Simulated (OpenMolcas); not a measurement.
**Ir⁶⁺ among point charges: CASSCF and CASPT2 levels and susceptibility**

Aim: the splitting of the states of Ir⁶⁺ in the field of 6 point charges, its lowest levels with spin-orbit coupling and its magnetic susceptibility.

The numbers are computed with OpenMolcas 26.06 (state-averaged CASSCF and CASPT2, spin-orbit coupling by RASSI with atomic mean-field integrals), except any that are marked as measured or tabulated.

### 1 The system

| Item | Value |
| --- | --- |
| Species | Ir⁶⁺ (iridium, Z = 77, 71 electrons) |
| Basis | ANO-RCC-VDZP [7s6p4d2f], 59 functions |
| Scalar Hamiltonian | DKH2, point nucleus |
| Inactive shells | 1s 2s 2p 3s 3p 3d 4s 4p 4d 4f 5s 5p |
| Active space | 3 electrons in 5 orbitals (5d) |
| Some configurations of this space | 5d3 |
| Orbitals | optimised for each spin and parity, averaged over all roots |

Outer shells as boxes (Hund's rule):

5d3
```
5d [↑ ][↑ ][↑ ][  ][  ]
```

The ion sits among 6 point charges of -1.7 e arranged as a tetragonal octahedron (D4h), 1.98 Å from the ion, with the axial distance 2.039 Å.

Each step is its own input file, run in one work folder so that later steps find the files of earlier ones. Labels, J, g values, rates, χT and fits are worked out afterwards by a script from the matrices that RASSI stores. The input lists half of the charges; inversion (Group=XYZ) makes the rest.

### 2 One- and two-electron integrals

File a.inp:

```
&GATEWAY
Coord
1

Ir 0.0 0.0 0.0
Basis=ANO-RCC-VDZP
Group=XYZ
NoMove
AngMom=0.0 0.0 0.0
AMFI
XField
3 Angstrom 0
1.980000 0.000000 0.000000 -1.700000
0.000000 1.980000 0.000000 -1.700000
0.000000 0.000000 2.039400 -1.700000
&SEWARD
```

Command:

```console
$ OMP_NUM_THREADS=1 MOLCAS_MEM=1689 MOLCAS_PROJECT=a pymolcas a.inp > a.log
```

Standard output:

```text
Basis set label: IR.ANO-RCC...7S6P4D2F.

      Electronic valence basis set:
      ------------------
      Associated Effective Charge  77.000000 au
      Associated Actual Charge     77.000000 au
      Nuclear Model: Point charge

      Shell  nPrim  nBasis  Cartesian Spherical Contaminant
         s      24       7        X
         p      21       6        X
         d      15       4                 X
         f      11       2                 X
                  Relativistic Douglas-Kroll-Hess integrals:
                    - DKH order of Hamiltonian: 2
                    - DKH order of Properties : 0
                  Atomic mean-field integrals
```

### 3 Reference wave functions, quartets of even parity, 10 roots

File a.inp:

```
&RASSCF
FileOrb=start.orb
Symmetry=1
Spin=4
nActEl=3 0 0
Inactive=15 19
Ras2=5 0
CIRoot=10 10 1
SDav=10
CIMx=300
Iter=120 100
PrWF=0.3
OrbListing=Nothing
MaxOrb=0
>>> COPY $Project.JobIph JOB001
```

Command:

```console
$ OMP_NUM_THREADS=1 MOLCAS_MEM=1689 MOLCAS_PROJECT=a pymolcas a.inp > a.log
```

start.orb holds the contracted functions of the basis, ordered by shell, or the orbitals of the step before.

Standard output:

```text
Wave function specifications:
      -----------------------------

      Number of closed shell electrons          68
      Number of electrons in active shells       3
      Max number of holes in RAS1 space          0
      Max nr of electrons in RAS3 space          0
      Number of inactive orbitals               34
      Number of active orbitals                  5
      Number of secondary orbitals              20
      Spin quantum number                      1.5
      State symmetry                             1
Orbital specifications:
      -----------------------

      Symmetry species                           1   2
                                                ag  au
      Frozen orbitals                            0   0
      Inactive orbitals                         15  19
      Active orbitals                            5   0
      RAS1 orbitals                              0   0
      RAS2 orbitals                              5   0
      RAS3 orbitals                              0   0
      Secondary orbitals                         7  13
      Deleted orbitals                           0   0
      Number of basis functions                 27  32
      Number of CSFs                            10
      Number of root(s) required                10
      Iter CI   SX   CI       RASSCF       Energy    max ROT     max BLB   max BLB  Level Ln srch  Step   QN
          iter iter root      energy       change     param      element    value   shift minimum  type update
 Nr of preliminary CI iterations:   1
      Total energies have been shifted. Add               -17000.00 au
        1   1    7    0  -818.06875654    0.00E+00   2.74E-01*  18  21 2  4.88E-01*  0.00   0.00    SX    NO
        2   1    6    0  -818.66279585   -5.94E-01*  2.45E-02   11  27 2 -1.25E-01*  0.00   0.00    SX    NO
        3   1    6    0  -818.67974141   -1.69E-02*  5.02E-03   13  29 2  2.66E-02*  0.00   0.00    SX    NO
        4   1    5    0  -818.68039867   -6.57E-04*  2.62E-03   11  27 2 -8.62E-03*  0.00   0.00    SX    NO
        5   1    5    0  -818.68047532   -7.67E-05*  7.53E-04   13  29 2  3.00E-03*  0.00   0.74    QN   YES
        6   1    3    0  -818.68048658   -1.13E-05*  1.72E-06    8  24 2  1.78E-05   0.00   1.00    QN   YES
        7   1    2    0  -818.68048658   -2.51E-10   4.27E-07    9  25 2 -8.25E-07   0.00   0.97    QN   YES
      Convergence after  7 iterations
        8   1    2    0  -818.68048658   -2.55E-11   4.27E-07   19  25 2  1.08E-07   0.00   0.97    QN   YES
      Natural orbitals and occupation numbers for root  1
      sym 1:   1.000000   1.000000  -0.000000   1.000000  -0.000000
      Natural orbitals and occupation numbers for root  2
      sym 1:   1.000000   0.091731   0.908269   0.908269   0.091731
      Natural orbitals and occupation numbers for root  3
      sym 1:   1.000000   0.908269   0.908269   0.091731   0.091731
::    RASSCF root number  1 Total energy: -17818.73358482
::    RASSCF root number  2 Total energy: -17818.70679811
::    RASSCF root number  3 Total energy: -17818.70679811
::    RASSCF root number  4 Total energy: -17818.70466109
::    RASSCF root number  5 Total energy: -17818.68730638
::    RASSCF root number  6 Total energy: -17818.68551231
::    RASSCF root number  7 Total energy: -17818.68551231
::    RASSCF root number  8 Total energy: -17818.63432371
::    RASSCF root number  9 Total energy: -17818.63018449
::    RASSCF root number 10 Total energy: -17818.63018449
```

### 4 Reference wave functions, doublets of even parity, 40 roots

File a.inp:

```
&RASSCF
FileOrb=start.orb
Symmetry=1
Spin=2
nActEl=3 0 0
Inactive=15 19
Ras2=5 0
CIRoot=40 40 1
SDav=40
CIMx=300
Iter=120 100
PrWF=0.3
OrbListing=Nothing
MaxOrb=0
>>> COPY $Project.JobIph JOB002
```

Command:

```console
$ OMP_NUM_THREADS=1 MOLCAS_MEM=1689 MOLCAS_PROJECT=a pymolcas a.inp > a.log
```

Standard output:

```text
Wave function specifications:
      -----------------------------

      Number of closed shell electrons          68
      Number of electrons in active shells       3
      Max number of holes in RAS1 space          0
      Max nr of electrons in RAS3 space          0
      Number of inactive orbitals               34
      Number of active orbitals                  5
      Number of secondary orbitals              20
      Spin quantum number                      0.5
      State symmetry                             1
Orbital specifications:
      -----------------------

      Symmetry species                           1   2
                                                ag  au
      Frozen orbitals                            0   0
      Inactive orbitals                         15  19
      Active orbitals                            5   0
      RAS1 orbitals                              0   0
      RAS2 orbitals                              5   0
      RAS3 orbitals                              0   0
      Secondary orbitals                         7  13
      Deleted orbitals                           0   0
      Number of basis functions                 27  32
      Number of CSFs                            40
      Number of root(s) required                40
      Iter CI   SX   CI       RASSCF       Energy    max ROT     max BLB   max BLB  Level Ln srch  Step   QN
          iter iter root      energy       change     param      element    value   shift minimum  type update
 Nr of preliminary CI iterations:   1
      Total energies have been shifted. Add               -17000.00 au
        1   1    5    0  -818.57721726    0.00E+00  -8.12E-03   17  24 1 -6.64E-03*  0.00   0.00    SX    NO
        2   1    5    0  -818.57745345   -2.36E-04*  1.09E-03   19  24 2 -2.68E-03*  0.00   0.00    SX    NO
        3   1    4    0  -818.57746049   -7.04E-06*  3.06E-04   13  29 2 -8.34E-04*  0.00   0.00    SX    NO
        4   1    4    0  -818.57746127   -7.77E-07*  9.82E-05   13  29 2  2.95E-04*  0.00   0.00    SX    NO
        5   1    3    0  -818.57746136   -9.75E-08*  2.55E-05   13  29 2 -1.07E-04*  0.00   0.74    QN   YES
        6   1    2    0  -818.57746138   -1.41E-08*  5.33E-08   19  24 2 -2.26E-07   0.00   1.00    QN   YES
        7   1    1    0  -818.57746138   -1.46E-11   7.50E-11   18  23 2 -2.80E-08   0.00   1.00    QN   YES
      Convergence after  7 iterations
        8   1    1    0  -818.57746138    2.55E-11   7.50E-11   18  23 2 -2.83E-08   0.00   1.00    QN   YES
      Natural orbitals and occupation numbers for root  1
      sym 1:   0.985538   0.036543   0.085568   0.906813   0.985538
      Natural orbitals and occupation numbers for root  2
      sym 1:   0.999043   0.070799   0.045632   0.942263   0.942263
      Natural orbitals and occupation numbers for root  3
      sym 1:   1.068350   0.942236   0.088781   0.823246   0.077386
::    RASSCF root number  1 Total energy: -17818.65116630
::    RASSCF root number  2 Total energy: -17818.65057779
::    RASSCF root number  3 Total energy: -17818.64760689
::    RASSCF root number  4 Total energy: -17818.64760689
::    RASSCF root number  5 Total energy: -17818.64726319
::    RASSCF root number  6 Total energy: -17818.63331132
::    RASSCF root number  7 Total energy: -17818.62922567
::    RASSCF root number  8 Total energy: -17818.62922567
::    RASSCF root number  9 Total energy: -17818.62914229
::    RASSCF root number 10 Total energy: -17818.62012565
::    RASSCF root number 11 Total energy: -17818.62012565
::    RASSCF root number 12 Total energy: -17818.61924686
::    RASSCF root number 13 Total energy: -17818.61663188
::    RASSCF root number 14 Total energy: -17818.61413975
::    RASSCF root number 15 Total energy: -17818.61413975
::    RASSCF root number 16 Total energy: -17818.60831713
::    RASSCF root number 17 Total energy: -17818.60554956
::    RASSCF root number 18 Total energy: -17818.60065345
::    RASSCF root number 19 Total energy: -17818.59727129
::    RASSCF root number 20 Total energy: -17818.59727129
::    RASSCF root number 21 Total energy: -17818.59074924
::    RASSCF root number 22 Total energy: -17818.59074924
::    RASSCF root number 23 Total energy: -17818.58774763
::    RASSCF root number 24 Total energy: -17818.58671559
::    RASSCF root number 25 Total energy: -17818.58150387
::    RASSCF root number 26 Total energy: -17818.58150387
::    RASSCF root number 27 Total energy: -17818.56862292
::    RASSCF root number 28 Total energy: -17818.56417821
::    RASSCF root number 29 Total energy: -17818.54477165
::    RASSCF root number 30 Total energy: -17818.54375566
```

(Part 1 of 2 ends here.)

Of two timed runs behind this, the shorter took 4 s of wall time and the longer 11 s, on one thread (processor not recorded).
